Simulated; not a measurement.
# GaAg3: single point, by script

What energy and properties does GaAg3 have at the given structure? A script is to give a single point; the system is GaAg3.

All numbers are computed with an electronic-structure code, driven from Python. Level of theory: DFT LDA, plane waves, PAW.

## (1) The structure

Symmetry: P1, No. 1, triclinic system. Conventional cell: a = 3.977 Å, b = 4.074 Å, c = 4.097 Å, α = 90.36°, β = 90.94°, γ = 90.65°. Around Ga (site symmetry 1) lie 12 Ag at 2.78 to 2.98 Å. Ag (site symmetry 1) has 8 Ag at 2.79 to 2.89 Å and 4 Ga at 2.84 to 2.96 Å as nearest neighbours. Ag (site symmetry 1) is surrounded by 4 Ga at 2.78 to 2.98 Å and 8 Ag at 2.78 to 3.02 Å. Around Ag (site symmetry 1) lie 8 Ag at 2.78 to 3.02 Å and 4 Ga at 2.78 to 2.93 Å.

No structure file is read: the coordinates are typed or built in the script.

## (2) The code

File run_scf.py:

```python
# -*- coding: utf-8 -*-
'''Single point of GaAg3, distorted.'''

from dataclasses import dataclass
import logging
import sys

import dft as az
import matplotlib.pyplot as plt
import numpy as np
from pymatgen.core import Lattice, Structure
from pymatgen.io.ase import AseAtomsAdaptor

logging.basicConfig(stream=sys.stdout, format='[%(levelname)s] %(message)s')
logger = logging.getLogger('calc')
logger.setLevel(logging.INFO)


@dataclass
class RunConfig:
    kmesh: tuple[int, ...] = (4, 4, 4)
    occupations: str = 'fermi_dirac'
    sigma: float = 0.1


settings = RunConfig()


def main():
    pmg_structure = Structure(
        Lattice([[4.07419, 0.02276, 0.01286], [0.02276, 3.97651, -0.033], [0.01286, -0.033, 4.09646]]),
        ['Ga', 'Ag', 'Ag', 'Ag'],
        [
            [0.0066, 0.00518, 0.99765],
            [0.49308, 0.99917, 0.4895],
            [0.00409, 0.49475, 0.52236],
            [0.48736, 0.50298, 0.99834],
        ],
    )
    crystal = az.Crystal.from_ase(AseAtomsAdaptor.get_atoms(pmg_structure))

    # functional, basis and sampling
    calc = (
        crystal.calculation()
        .functional(az.Functional.LDA)
        .kpoints(*settings.kmesh)
        .occupations(settings.occupations, width=settings.sigma)
        .density()
        .density_of_states(energy_step=0.05, projected=True)
    )
    try:
        res = calc.run(threads=1, backend='cpu')
    except az.NonConvergedError as error:
        sys.exit(f'no convergence: {error}')
    except az.RefusalError as error:
        sys.exit(f'input refused: {error}')
    report = res.report

    logger.info(f'free energy      {report["free_energy_ev"]:.5f} eV')
    logger.info(f'per atom         {report["free_energy_ev"] / len(res.lattice.sites):.5f} eV')
    logger.info(f'SCF iterations   {report["n_iterations"]}  (converged: {report["converged"]})')

    rho = res.density()
    total = sum(ch.density_e_per_ang3 for ch in rho.channels[:2]) if len(rho.channels) < 3 else rho.channels[0].density_e_per_ang3
    print('grid', rho.dims, 'electrons', round(float(total.mean() * rho.cell_volume_ang3), 4))
    logger.info(f'density range {total.min():.4f} to {total.max():.4f} e/A^3')
    print(np.array2string(total[:: max(rho.dims[0] // 8, 1), :: max(rho.dims[1] // 8, 1), 0], precision=3, suppress_small=True))

    dos = res.density_of_states()
    energy = np.asarray(dos.energies_ev) - dos.fermi_ev
    projected = res.projected_density_of_states()
    fig, ax = plt.subplots(figsize=(5, 3.4))
    for name in sorted({site.species for site in projected.sites}):
        curve = sum(np.sum(part.g_bin_mean_per_ev, axis=0) for site in projected.sites if site.species == name for shell in site.shells for part in shell.curves)
        ax.plot(energy, curve, label=name)
        window = (energy > -4) & (energy <= 0)
        logger.info(f'{name}: {curve[window].sum() * (energy[1] - energy[0]):.3f} projected states in the 4 eV under E_F')
    ax.set(xlim=(-8, 6), xlabel='E - E_F (eV)', ylabel='states/eV')
    ax.legend()
    fig.savefig('pdos.png', dpi=100)

    field = sum(channel.density_e_per_ang3 for channel in res.density().channels[:2])
    fig, ax = plt.subplots(figsize=(4, 3.4))
    shown = ax.imshow(np.log10(np.clip(field[:, :, 0].T, 1e-3, None)), origin='lower', extent=(0, 1, 0, 1))
    fig.colorbar(shown, label='log10 density (e/A^3)')
    ax.set(xlabel='fraction of grid vector 1', ylabel='fraction of grid vector 2')
    fig.savefig('density_plane.png', dpi=100)
    logger.info(f'plane through the origin: {field[:, :, 0].min():.4f} to {field[:, :, 0].max():.4f} e/A^3')


if __name__ == '__main__':
    main()
```

## (3) The run

Run with:

```bash
$ python run_scf.py
```

Output:

```text
DeckWarning: basis.ecutwfc = 420 eV, auto-derived from the records' recommended cutoffs: set by Ga (normal level)
[INFO] free energy      -26081.48236 eV
[INFO] per atom         -6520.37059 eV
[INFO] SCF iterations   7  (converged: True)
grid (30, 27, 30) electrons 70.0
[INFO] density range 0.0955 to 51.6844 e/A^3
[[51.684  8.102  0.516  0.166  0.104  0.101  0.154  0.441  5.785]
 [11.089  2.462  0.397  0.174  0.129  0.129  0.168  0.364  2.046]
 [ 0.695  0.466  0.255  0.227  0.295  0.304  0.236  0.255  0.452]
 [ 0.204  0.196  0.235  0.585  1.978  2.119  0.661  0.252  0.2  ]
 [ 0.117  0.137  0.32   2.419 10.963 11.534  2.842  0.358  0.143]
 [ 0.097  0.124  0.381  4.002 17.241 17.876  4.487  0.417  0.129]
 [ 0.109  0.129  0.287  1.833  8.209  8.399  1.961  0.298  0.129]
 [ 0.178  0.178  0.207  0.436  1.114  1.12   0.435  0.201  0.171]
 [ 0.554  0.404  0.23   0.191  0.212  0.209  0.181  0.21   0.367]
 [ 7.289  1.961  0.374  0.161  0.114  0.111  0.147  0.322  1.524]]
[INFO] Ag: 6.272 projected states in the 4 eV under E_F
[INFO] Ga: 1.988 projected states in the 4 eV under E_F
[INFO] plane through the origin: 0.0969 to 51.6844 e/A^3
```

(Warnings from the package without file and line.)

Wall time 13 s (1 thread of Arm Neoverse V1, shared host); peak memory 0.48 GiB.

Lines on the test bed's own set-up are left out of the output.

A comment line of the script is reworded here; the code is as run.

## (4) The run's own record

From the engine's report, whether the script printed it or not:

```tsv
item	value
SCF cycles in all	7
k-points solved	36
plane waves	1313
bands	42
valence electrons	70
free energy (eV)	-26081.48236
Fermi level (eV)	16.316
lowest empty less highest filled level on the mesh, by band count (eV)	-4.336
```

## (5) The same input on the command line

Run from a file, the same calculation prints its log.

File input.yaml:

```yaml
crystal:
  lattice:
    - [4.07419, 0.02276, 0.01286]
    - [0.02276, 3.97651, -0.033]
    - [0.01286, -0.033, 4.09646]
  atoms:
    - { symbol: Ga, position: [0.0066, 0.00518, 0.99765] }
    - { symbol: Ag, position: [0.49308, 0.99917, 0.4895] }
    - { symbol: Ag, position: [0.00409, 0.49475, 0.52236] }
    - { symbol: Ag, position: [0.48736, 0.50298, 0.99834] }
kpoints:
  mp_grid: { grid: [4, 4, 4] }
hamiltonian:
  xc: lda
scf:
  occupations: { method: fermi_dirac, width: 0.1 }
output:
  write_density: true
  dos: { de: 0.05, projected: true }
```

Run with:

```bash
$ dft run input.yaml --threads 1 --pin off --max-ram 3072MiB --backend cpu --events-out ev --progress --plain --runs-dir out
```

Output, cut to the lines that bear on the results:

```text
Warning: RAYON_NUM_THREADS=1 ignored (pool sized by the plan → 1); use --threads N
[...]
Pseudopotentials: kind: paw
Pseudopotential: Ga, paw, valence charge 13, recommended cutoff 420 eV (normal), Ga.paw
Pseudopotential: Ag, paw, valence charge 19, recommended cutoff 420 eV (normal), Ag.paw
Functional definition: SPW92
[...]
Crystal: 4 atoms, lattice volume = 66.360 Å³
Basis set: ecut = 420 eV, 1313 PW (Γ)
Bands: 42, of which v1, the nominal top of the filled ones, is band 35 counted from 1 (34 counted from 0)
Symmetry: 1 space group operations
Space group: P1 (ITA 1), of the structure as read, at distance tolerance 4.0e-5 Å
k-points: 36 of 64 (time reversal used)
[...]
SCF iter   1: F=—  HF=-26081.499271 eV  |F-HF|=—  |Δ(HF+E_count)|=         —  Δρ=1.08e-2  dr2=6.19e-2  ethr=1.77e-3  ⟨swp⟩=5.6  Hψ=4933  notcnv=0  defer=23
[...]
SCF iter   7: F=-26081.482356 eV  HF=-26081.482356 eV  |F-HF|=4.94e-8  |Δ(HF+E_count)|=   4.92e-7  Δρ=1.09e-5  dr2=8.38e-8  ethr=1.43e-10  ⟨swp⟩=5.2  Hψ=4951  notcnv=0
[...]
SCF converged after 7 iterations
Free energy (F): -26081.482356 eV
[...]
E sigma→0 (E₀):  -26081.458000 eV
Entropy (-TS):   -0.048712 eV (-12.178 meV/atom)
Fermi energy:    16.315760 eV
[...]
--- Band table (eV; the first three rows and the last of 36) ---
[...]
```

It took 11 s on 1 thread of Arm Neoverse V1, shared host; peak memory 0.32 GiB.

Script and command line differ by 0.000 meV in the energy.

## (6) Outcome

| quantity | value |
| --- | --- |
| free energy | -26081.4824 eV (-6520.3706 eV/atom) |
| gap on the mesh | none |

What this shows: Filled and empty levels meet on the mesh: no gap at this level. Notes:
- For a metal this k-point mesh is coarse: on a finer one energies can move by several to tens of meV an atom and pressures by half a GPa or more, differences at one mesh by less.
- Projections exist only for the shells that the potentials hold, some of them semicore, and samples at single energies can miss narrow peaks.
- Densities and potentials on the grid are those of the valence electrons, and inside the cores they hang on the potentials used.
- The cell is a database structure, distorted on purpose.
- The computed bands are complete only to about 6.4 eV above the Fermi level; beyond that the density of states is undercounted. The atoms and cell were moved off the listed structure at random before the run.
